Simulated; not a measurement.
**CO on a InP(001) slab cut from the P6_3mc phase: a probe moved over the surface at fixed height**

A grid of calculations on CO on a InP(001) slab cut from the P6_3mc phase (8 atoms of substrate and one adsorbate in a 1 × 1 cell), to see where the energy is lowest and how it rises around there.

Method: DFT PBE+D3(BJ), scalar-relativistic, plane waves, PAW.

2 further runs of the same task are left out: 2 set aside as unsound or not needed. Runs told in other sessions of the task aren't counted.

### 1 The structure to begin with

It takes space group P6_3mc (No. 186, hexagonal). The conventional cell has a = 4.159 Å, b = 4.159 Å, c = 6.832 Å, α = 90.00°, β = 90.00°, γ = 120.00°. In (site symmetry 3m) is surrounded by 4 P at 2.55 to 2.56 Å. Around P (site symmetry 3m) lie 4 In at 2.55 to 2.56 Å.

As a file:

```cif
data_structure
_symmetry_space_group_name_H-M 'P6_3mc'
_symmetry_Int_Tables_number 186
_cell_length_a 4.1592
_cell_length_b 4.1592
_cell_length_c 6.8323
_cell_angle_alpha 90.000
_cell_angle_beta 90.000
_cell_angle_gamma 120.000
_cell_volume 102.36
loop_
_atom_site_label
_atom_site_type_symbol
_atom_site_symmetry_multiplicity
_atom_site_Wyckoff_symbol
_atom_site_fract_x
_atom_site_fract_y
_atom_site_fract_z
_atom_site_occupancy
In1 In 2 b 0.66667 0.33333 0.50033 1
P1 P 2 b 0.66667 0.33333 0.87467 1
```

It goes back to an entry of the Materials Project, which need not be the stable form.

This cell was relaxed beforehand with the same method: volume 25.59 Å³/atom, gap on the mesh 0.68 eV.

### 2 Plan of the scan

Atoms count from 1 in the order of the input.

CO (O end down) is moved over the surface cell at a fixed height above a rigid substrate; the origin of the map has the adsorbate above In8; the height is held at 3.20 Å.

- position of O9 along the first surface vector, from above In8: 6 values from 0.000 to 0.833, periodic
- position of O9 along the second surface vector, from above In8: 6 values from 0.000 to 0.833, periodic

Nothing else is relaxed. Points are written as (first, second).

The two vectors of the plane (Å): (4.159, 0.000, 0.000); (-2.080, 3.602, 0.000).

Of the runs on the grid, 8 are shown in the steps below; the others differ only in the two coordinates.

### 3 The run at (0/6, 0/6) of the map's two axes

The cell repeats along c, and a dipole correction in the vacuum removes the field between the copies.

The input, input.yaml:

```yaml
crystal:
  lattice:
    - [4.15918628, 0.0, 0.0]
    - [-2.07959314, 3.6019609775, 0.0]
    - [0.0, 0.0, 29.4784374348]
  atoms:
    - { symbol: P, position: [0.3333333333, 0.6666666667, 0.1356924026] }
    - { symbol: In, position: [0.6666666667, 0.3333333333, 0.1648188237] }
    - { symbol: P, position: [0.6666666667, 0.3333333333, 0.2515795718] }
    - { symbol: In, position: [0.3333333333, 0.6666666667, 0.2807059929] }
    - { symbol: P, position: [0.3333333333, 0.6666666667, 0.369238491] }
    - { symbol: In, position: [0.6666666667, 0.3333333333, 0.3965322581] }
    - { symbol: P, position: [0.6666666667, 0.3333333333, 0.4861869473] }
    - { symbol: In, position: [0.3333333333, 0.6666666667, 0.5132035057] }
    - { symbol: O, position: [0.3333333333, 0.6666666667, 0.6217574278] }
    - { symbol: C, position: [0.3333333333, 0.6666666667, 0.6607689935] }
basis:
  ecutwfc: 420
kpoints:
  mp_grid: { grid: [9, 9, 1] }
hamiltonian:
  xc: pbe
  pseudopotentials: { kind: paw, paw: { folder: soft_1 } }
  dispersion: d3bj
scf:
  occupations: { method: gaussian, width: 0.05 }
output:
  forces: true
  eigenvalues: true
efield:
  axis: 3
  dipole_correction: true
  ramp_width: 0.04
```

Run with:

```console
$ dft run input.yaml --threads 1 --pin off --max-ram 3072MiB --backend cpu --events-out ev --progress --plain --runs-dir out
```

The log of the run (excerpt; [...] marks lines left out):

```text
Warning: RAYON_NUM_THREADS=1 ignored (pool sized by the plan → 1); use --threads N
[...]
Pseudopotentials: kind: paw
Pseudopotential: P, paw, valence charge 5, recommended cutoff 420 eV (normal), <dir>
Pseudopotential: In, paw, valence charge 13, recommended cutoff 420 eV (normal), <dir>
Pseudopotential: O, paw, valence charge 6, recommended cutoff 420 eV (normal), <dir>
Pseudopotential: C, paw, valence charge 4, recommended cutoff 420 eV (normal), <dir>
Functional definition: PBE
[...]
Crystal: 10 atoms, lattice volume = 441.623 Å³
Basis set: ecut = 420 eV, 8493 PW (Γ), exchange–correlation on 60×60×400 points (8 copies of the dense FFT grid, shifted against one another)
Bands: 51, of which v1, the nominal top of the filled ones, is band 41 counted from 1 (40 counted from 0)
Symmetry: 6 space group operations
Space group: P3m1 (ITA 156), of the structure as read, at distance tolerance 7.6e-5 Å
k-points: 12 of 81 (time reversal used)
[...]
SCF iter   1: F=—  HF=-26236.317430 eV  |F-HF|=—  |Δ(HF+E_count)|=         —  Δρ=4.01e-2  dr2=2.39e1  ethr=3.10e-3  p=-0.000 e·Å  D=-3.93e-8 V/Å  ΔV_dip=0.00 eV  dr2_dipole=1.30e1  V_vac-E_F(+/−)=6.08/6.08 eV  ⟨swp⟩=9.9  Hψ=3029  notcnv=0  defer=1
[...]
SCF iter  35: F=-26232.739147 eV  HF=-26232.739147 eV  |F-HF|=1.79e-8  |Δ(HF+E_count)|=   2.92e-8  Δρ=7.07e-7  dr2=1.46e-8  ethr=1.22e-10  p=0.232 e·Å  D=9.49e-2 V/Å  ΔV_dip=-2.80 eV  dr2_dipole=5.97e-9  V_vac-E_F(+/−)=3.34/6.14 eV  ⟨swp⟩=23.5  Hψ=3939  notcnv=0
[...]
SCF converged after 35 iterations
Free energy (F): -26232.739147 eV
[...]
E sigma→0 (E₀):  -26232.734697 eV
Entropy (-TS):   -0.008899 eV (-0.890 meV/atom)
Fermi energy:    1.531010 eV
Dipole field:    D = 0.094976 V/Å  (p = 0.231794 e·Å, saw-weighted, corrected)
Work function:   Φ+ = 3.3382 eV   Φ− = 6.1379 eV
Levels:          The Fermi level and band energies are counted from a zero that moves with the ramp; work functions are not
[...]
--- Forces (eV/Å), atoms counted from 1 ---
  atom   1  P      0.00000000    -0.00000000     0.04981506
  atom   2  In    -0.00000000     0.00000000    -0.50653266
  atom   3  P      0.00000000     0.00000000     0.69027253
  atom   4  In     0.00000000    -0.00000000    -0.24744525
  atom   5  P      0.00000000    -0.00000000     0.03581472
  atom   6  In     0.00000000     0.00000000    -0.04404154
  atom   7  P      0.00000000     0.00000000     0.04278135
  atom   8  In     0.00000000    -0.00000000    -0.17893130
[...]
--- Band table (eV; the first three rows and the last of 12) ---
[...]
```

Run time: 70 s. Hardware: 1 thread of Arm Neoverse V2, shared host; peak memory 0.61 GiB.

This gives work function 3.34 eV (top face), 6.14 eV (bottom face); dipole along +c 0.232 e·Å per cell.

### 4 The run at (0/6, 2/6) of the map's two axes

Edit input.yaml of step 3 so:

```diff
@@ -14,4 +14,4 @@
     - { symbol: In, position: [0.3333333333, 0.6666666667, 0.5132035057] }
-    - { symbol: O, position: [0.3333333333, 0.6666666667, 0.6217574278] }
-    - { symbol: C, position: [0.3333333333, 0.6666666667, 0.6607689935] }
+    - { symbol: O, position: [0.3333333333, 1.0, 0.6217574278] }
+    - { symbol: C, position: [0.3333333333, 1.0, 0.6607689935] }
 basis:
@@ -29,2 +29,6 @@
   eigenvalues: true
+  write_density: true
+  write_potential: true
+  elf: true
+  volumetric_format: npy
 efield:
```

Run with:

```console
$ dft run input.yaml --threads 1 --pin off --max-ram 3072MiB --backend cpu --events-out ev --progress --plain --runs-dir out
```

The log of the run:

```text
[... 59 lines left out ...]
SCF 1 converged in 27 iterations: F = -26232.799443 eV  dr2 = 1.40e-8
WARN: The output density's exchange-correlation potential varies sharply where the density is thin. Do not read a vacuum level from v_tot or v_xc, or from such a field of the output density. On a cell that repeats whose density bears no net charge and no dipole along the vacuum's axis use v_es (v_loc + v_h of the components); under efield.dipole_correction with no amplitude use v_es + v_field, which holds any external_charges[].barrier, or the levels of the report's work_function block, which leave it out; under a non-zero efield.amplitude the vacuum is tilted and has no level; on a cell that repeats and bears such a dipole with no correction it is tilted too, and efield.dipole_correction with no amplitude gives each side of its ramp a level where efield: is served; in a cell that repeats whose density bears a net charge (total_charge, or a fill off its count) it is curved and has none; of a slab under crystal.periodic whose density bears no net charge use v_es, which has a level on each side, short of where the two are joined; of another it falls or rises all the way out and has none; of a slab beside external_charges read slab_vacuum_level instead, which it has where they leave it neutral. The grid or the basis barely resolves most such structure, and the values can differ between equally converged runs; as a rule a tighter scf.convergence.dr2_threshold does not remove it. Where the density itself ripples (under the LDA too) a higher basis.ecutwfc lessens it. The files hold the spikes' plane waves up to the density's cutoff. Files: v_tot_of_output_density and the like, and their columns of v_z.tsv (output.write_potential); v_xc_of_output_density and the like, and their columns of v_comp_z.tsv (output.write_potential_components). Measured: with its Gaussian average of σ = 0.25 Å subtracted twice, the exchange-correlation potential is over 0.1 eV at 223 of the grid points where the equally averaged density (valence and model cores) is under 1e-3 e/Å³, and 0.500 eV at the most among them, at an averaged density of 9.8e-4 e/Å³. The input density's (outcome.potential() and, of a run that writes arrays, v_tot and v_xc) is over 0.1 eV, so measured, at 222 points of its own thin density, 0.500 eV at the most. See output.write_potential in the manual, Limitations
SCF converged after 27 iterations
Free energy (F): -26232.799443 eV
Harris-Foulkes:  -26232.799443 eV  (|F-HF|=1.42e-8)
Internal energy: -26232.790152 eV  (E = F + TS)
E sigma→0 (E₀):  -26232.794797 eV
Entropy (-TS):   -0.009291 eV (-0.929 meV/atom)
Fermi energy:    1.349883 eV
Dipole field:    D = 0.077028 V/Å  (p = 0.187992 e·Å, saw-weighted, corrected)
Work function:   Φ+ = 3.8620 eV   Φ− = 6.1326 eV
Levels:          The Fermi level and band energies are counted from a zero that moves with the ramp; work functions are not
--- Per-component energies (eV) ---
  E_band       = -737.517907
  E_kinetic    = 1387.877592
  E_local      = -47036.080378  (includes V_loc(G=0)·N_el)
  E_nonlocal   = 1517.614432
  E_hartree    = 22659.142724
  E_xc         = -973.169040
  E_vxc        = -738.826044  (∫ρ·V_xc dr)
  E_paw        = -19333.550686  (= ΣΔE_a)
  E_vpaw       = -1191.955588  (= ΣTr[D̂ρ^β])
  E_aug_tail   = 0.001358  (compensation charges beyond the density's cutoff)
  E_efield     = 0.007240  (sawtooth field / dipole correction)
  E_vefield    = 5.576305  (∫n·V_field dr)
  E_ewald      = 15547.534970
  E_disp       = -2.168365  (pairwise vdW)
  E_smearing   = -0.009291  (= −TS)
  E_closure    = -0.000000  (closes the sum)
  Σ components = -26232.799443   (vs F -26232.799443, Δ=0.00e0)
--- Forces (eV/Å), atoms counted from 1 ---
  atom   1  P     -0.00232364     0.00008028     0.04577104
  atom   2  In    -0.00101066    -0.00100720    -0.49395854
  atom   3  P      0.00285407     0.00245737     0.67405336
  atom   4  In    -0.00122356    -0.00141427    -0.23241090
  atom   5  P     -0.00141189    -0.00038985     0.02130997
  atom   6  In    -0.00752993    -0.00648758    -0.01187791
  atom   7  P     -0.00193616    -0.00450988     0.02446959
  atom   8  In     0.03505304    -0.01649909    -0.03437975
  atom   9  O     -0.03649194     0.04918472     1.28367300
  atom  10  C      0.01402470    -0.02141836    -1.27670578
  max |Σ_I F_I| component: 5.59e-5 eV/Å
--- Band table (eV; the first three rows and the last of 41) ---
  k-point 0: bands = ["-24.4514", "-13.8571", "-13.7986", "-13.7961", "-13.6895", "-13.6874", "-13.6282", "-13.5405", "-13.5400", "-13.4245", "-13.4237", "-13.0454", "-12.9529", "-12.9528", "-12.8425", "-12.8423", "-12.3693", "-12.2487", "-12.2486", "-12.1366", "-12.1364", "-10.6449", "-9.9886", "-9.6272", "-9.3394", "-8.2668", "-6.9689", "-6.9673", "-4.6842", "-4.2890", "-2.9519", "-1.3616", "-0.3289", "-0.3257", "0.1858", "0.1871", "0.5052", "0.7933", "0.7933", "1.6058", "1.7528", "1.7531", "1.9637", "2.7884", "2.8480", "2.8538", "3.1480", "3.5056", "4.7389", "4.7430", "4.9116"]
  k-point 1: bands = ["-24.4500", "-13.8664", "-13.7938", "-13.7927", "-13.6919", "-13.6843", "-13.6273", "-13.5444", "-13.5337", "-13.4271", "-13.4227", "-13.0435", "-12.9589", "-12.9469", "-12.8455", "-12.8407", "-12.3642", "-12.2561", "-12.2429", "-12.1394", "-12.1346", "-10.5281", "-9.8811", "-9.6176", "-9.2335", "-8.1616", "-7.0018", "-6.9750", "-4.6431", "-4.2461", "-2.9697", "-1.6056", "-1.0307", "-0.5859", "-0.5217", "-0.1566", "0.0082", "0.6196", "0.7816", "1.2291", "1.5791", "1.7056", "2.6118", "2.7197", "2.8304", "3.3545", "3.5041", "4.1448", "4.5062", "4.9979", "5.0504"]
  k-point 2: bands = ["-24.4464", "-13.8931", "-13.7829", "-13.7809", "-13.6970", "-13.6743", "-13.6367", "-13.5436", "-13.5191", "-13.4346", "-13.4168", "-13.0488", "-12.9643", "-12.9333", "-12.8528", "-12.8347", "-12.3571", "-12.2698", "-12.2298", "-12.1463", "-12.1281", "-10.1956", "-9.6393", "-9.5320", "-8.9349", "-7.8656", "-7.0830", "-6.9920", "-4.5455", "-4.2297", "-3.2846", "-2.5284", "-1.9592", "-1.5011", "-0.9575", "-0.9357", "-0.3818", "-0.0319", "0.2375", "1.1964", "1.3125", "1.5514", "2.4356", "2.7754", "2.9076", "3.6065", "3.6890", "4.4386", "4.8280", "5.1308", "5.4573"]
  k-point 40: bands = ["-24.4404", "-13.9360", "-13.7741", "-13.7593", "-13.6985", "-13.6669", "-13.6554", "-13.5278", "-13.5031", "-13.4425", "-13.4033", "-13.0756", "-12.9534", "-12.9191", "-12.8599", "-12.8216", "-12.3636", "-12.2726", "-12.2166", "-12.1535", "-12.1144", "-9.6046", "-9.3854", "-8.8694", "-8.2818", "-7.2179", "-7.1932", "-7.0370", "-4.9296", "-4.4771", "-4.3553", "-3.9022", "-2.9905", "-2.2569", "-1.8328", "-1.3540", "-1.1086", "-0.6782", "-0.3242", "0.2821", "1.2373", "1.4416", "2.0351", "2.6337", "3.1038", "3.5193", "3.8400", "4.3860", "4.8543", "5.1119", "5.6044"]
```

It took 4.3 min on 1 thread of Arm Neoverse V2, shared host; peak memory 0.95 GiB.

Read from this run: work function 3.86 eV (top face), 6.13 eV (bottom face); dipole along +c 0.188 e·Å per cell.

Plane-averaged electrostatic potential energy of an electron across the slab, counted from the Fermi level:

(z (Å), V (eV)): (0.00, 6.13), (0.59, 6.13), (1.18, 6.12), (1.47, 6.11), (2.06, 5.99), (2.65, 5.40), (3.24, 2.29), (3.54, -1.57), (4.13, -7.86), (4.72, -7.38), (5.31, -3.36), (5.60, -0.34), (6.19, 3.11), (6.78, -0.22), (7.37, -6.95), (7.66, -9.32), (8.25, -7.27), (8.84, -3.03), (9.43, 2.10), (9.73, 2.47), (10.32, -1.87), (10.91, -8.81), (11.50, -9.57), (11.79, -7.38), (12.38, -2.25), (12.97, 1.99), (13.56, 0.20), (13.85, -3.51), (14.44, -10.08), (15.03, -9.19), (15.62, -4.54), (15.92, -1.36), (16.51, 2.20), (17.10, 2.97), (17.69, 2.13), (17.98, -0.23), (18.57, -1.62), (19.16, -2.17), (19.75, -1.86), (20.05, 1.15), (20.63, 3.49), (21.22, 3.81), (21.81, 3.86), (22.11, 3.86), (22.70, 3.86), (23.29, 3.86), (23.88, 3.86), (24.17, 3.86), (24.76, 3.86), (25.35, 3.86)

Density in a lattice plane of the grid's cell (edges 4.16 and 29.48 Å, at 0.333 of the third edge), which holds P and In and O and C.

Values in e/Å³, 12 rows by 6 columns:
```
0.00 0.00 0.00 0.00 0.00 0.00
0.00 0.00 0.00 0.00 0.00 0.00
0.00 0.00 0.00 0.00 0.00 0.00
1.89 0.64 0.04 0.01 0.04 0.64
0.13 0.05 0.01 0.01 0.02 0.06
0.24 0.22 0.24 1.51 6.70 1.50
0.10 0.13 0.10 0.11 0.14 0.11
0.06 0.03 0.06 0.27 0.52 0.27
0.20 0.23 0.20 0.30 0.70 0.30
0.19 0.21 0.19 0.33 0.46 0.33
0.01 0.01 0.01 0.05 0.08 0.05
0.00 0.00 0.00 0.00 0.00 0.00
```
Columns run along the first of these edges and rows up along the second, over one cell in 6 and 12 even steps from the bottom left corner. Atoms in the plane (fractional): P at (0.67, 0.14), In at (0.67, 0.28), P at (0.67, 0.37), In at (0.67, 0.51), O at (0.00, 0.62), C at (0.00, 0.66).

ELF in the same plane.

Ten even steps from '0' (0.00) to '9' (0.99):
```
000000
000000
000000
000000
410001
995059
452025
970007
102322
464202
232000
323777
404868
212212
565222
111111
424717
303898
000121
000000
```
Columns run along the first of these edges and rows up along the second, over one cell in 6 and 20 even steps from the bottom left corner. Atoms in the plane (fractional): P at (0.67, 0.14), In at (0.67, 0.28), P at (0.67, 0.37), In at (0.67, 0.51), O at (0.00, 0.62), C at (0.00, 0.66).

Both are smooth fields of the valence electrons: close to the nuclei they are not physical.

Outside the cores ELF peaks at 1.00 beside C, off the lines to its neighbours, 0.8 Å from C; 0.94 beside P, off the lines to its neighbours, 1.0 Å from P; 0.92 beside O, off the lines to its neighbours, 0.6 Å from O.

### 5 Grid point (4/6, 2/6) of the map's two axes

Edit input.yaml of step 4 so:

```diff
@@ -14,4 +14,4 @@
     - { symbol: In, position: [0.3333333333, 0.6666666667, 0.5132035057] }
-    - { symbol: O, position: [0.3333333333, 1.0, 0.6217574278] }
-    - { symbol: C, position: [0.3333333333, 1.0, 0.6607689935] }
+    - { symbol: O, position: [1.0, 1.0, 0.6217574278] }
+    - { symbol: C, position: [1.0, 1.0, 0.6607689935] }
 basis:
@@ -29,6 +29,2 @@
   eigenvalues: true
-  write_density: true
-  write_potential: true
-  elf: true
-  volumetric_format: npy
 efield:
```

Run with:

```console
$ dft run input.yaml --threads 1 --pin off --max-ram 3072MiB --backend cpu --events-out ev --progress --plain --runs-dir out
```

The log of the run (excerpt; [...] marks lines left out):

```text
[...]
SCF converged after 23 iterations
Free energy (F): -26232.819233 eV
[...]
E sigma→0 (E₀):  -26232.815008 eV
Entropy (-TS):   -0.008451 eV (-0.845 meV/atom)
Fermi energy:    1.317958 eV
Dipole field:    D = 0.074276 V/Å  (p = 0.181276 e·Å, saw-weighted, corrected)
Work function:   Φ+ = 3.9394 eV   Φ− = 6.1289 eV
Levels:          The Fermi level and band energies are counted from a zero that moves with the ramp; work functions are not
[...]
--- Forces (eV/Å), atoms counted from 1 ---
  atom   1  P      0.00000000    -0.00000000     0.04554661
  atom   2  In     0.00000000     0.00000000    -0.49131021
  atom   3  P      0.00000000     0.00000000     0.66922753
  atom   4  In    -0.00000000    -0.00000000    -0.22575192
  atom   5  P      0.00000000    -0.00000000     0.01440997
  atom   6  In     0.00000000     0.00000000    -0.00776542
  atom   7  P      0.00000000     0.00000000     0.02961651
  atom   8  In     0.00000000    -0.00000000     0.00518347
[...]
--- Band table (eV; the first three rows and the last of 12) ---
[...]
```

Run time: 55 s. Hardware: 1 thread of Arm Neoverse V2, shared host; peak memory 0.61 GiB.

This gives work function 3.94 eV (top face), 6.13 eV (bottom face); dipole along +c 0.181 e·Å per cell.

### 6 Grid point (0/6, 1/6) of the map's two axes

Edit input.yaml of step 5 so:

```diff
@@ -14,4 +14,4 @@
     - { symbol: In, position: [0.3333333333, 0.6666666667, 0.5132035057] }
-    - { symbol: O, position: [1.0, 1.0, 0.6217574278] }
-    - { symbol: C, position: [1.0, 1.0, 0.6607689935] }
+    - { symbol: O, position: [0.3333333333, 0.8333333333, 0.6217574278] }
+    - { symbol: C, position: [0.3333333333, 0.8333333333, 0.6607689935] }
 basis:
```

Run with:

```console
$ dft run input.yaml --threads 1 --pin off --max-ram 3072MiB --backend cpu --events-out ev --progress --plain --runs-dir out
```

The log of the run (excerpt; [...] marks lines left out):

```text
[...]
SCF converged after 27 iterations
Free energy (F): -26232.766203 eV
[...]
E sigma→0 (E₀):  -26232.761895 eV
Entropy (-TS):   -0.008616 eV (-0.862 meV/atom)
Fermi energy:    1.437874 eV
Dipole field:    D = 0.085303 V/Å  (p = 0.208187 e·Å, saw-weighted, corrected)
Work function:   Φ+ = 3.6208 eV   Φ− = 6.1353 eV
Levels:          The Fermi level and band energies are counted from a zero that moves with the ramp; work functions are not
[...]
--- Forces (eV/Å), atoms counted from 1 ---
  atom   1  P     -0.00180491     0.00106996     0.04766566
  atom   2  In    -0.00024982    -0.00085904    -0.50163910
  atom   3  P      0.00131291     0.00161320     0.68469714
  atom   4  In    -0.00029586    -0.00104367    -0.24294417
  atom   5  P     -0.00076461     0.00009068     0.03187565
  atom   6  In    -0.00189564    -0.00508209    -0.03187192
  atom   7  P      0.00013614    -0.00484577     0.04066652
  atom   8  In     0.03318072    -0.03732576    -0.11432613
[...]
--- Band table (eV; the first three rows and the last of 41) ---
[...]
```

Run time: 3.6 min. Hardware: 1 thread of Arm Neoverse V2, shared host; peak memory 0.95 GiB.

From the log: work function 3.62 eV (top face), 6.14 eV (bottom face); dipole along +c 0.208 e·Å per cell.

(Part 1 of 2 ends here.)
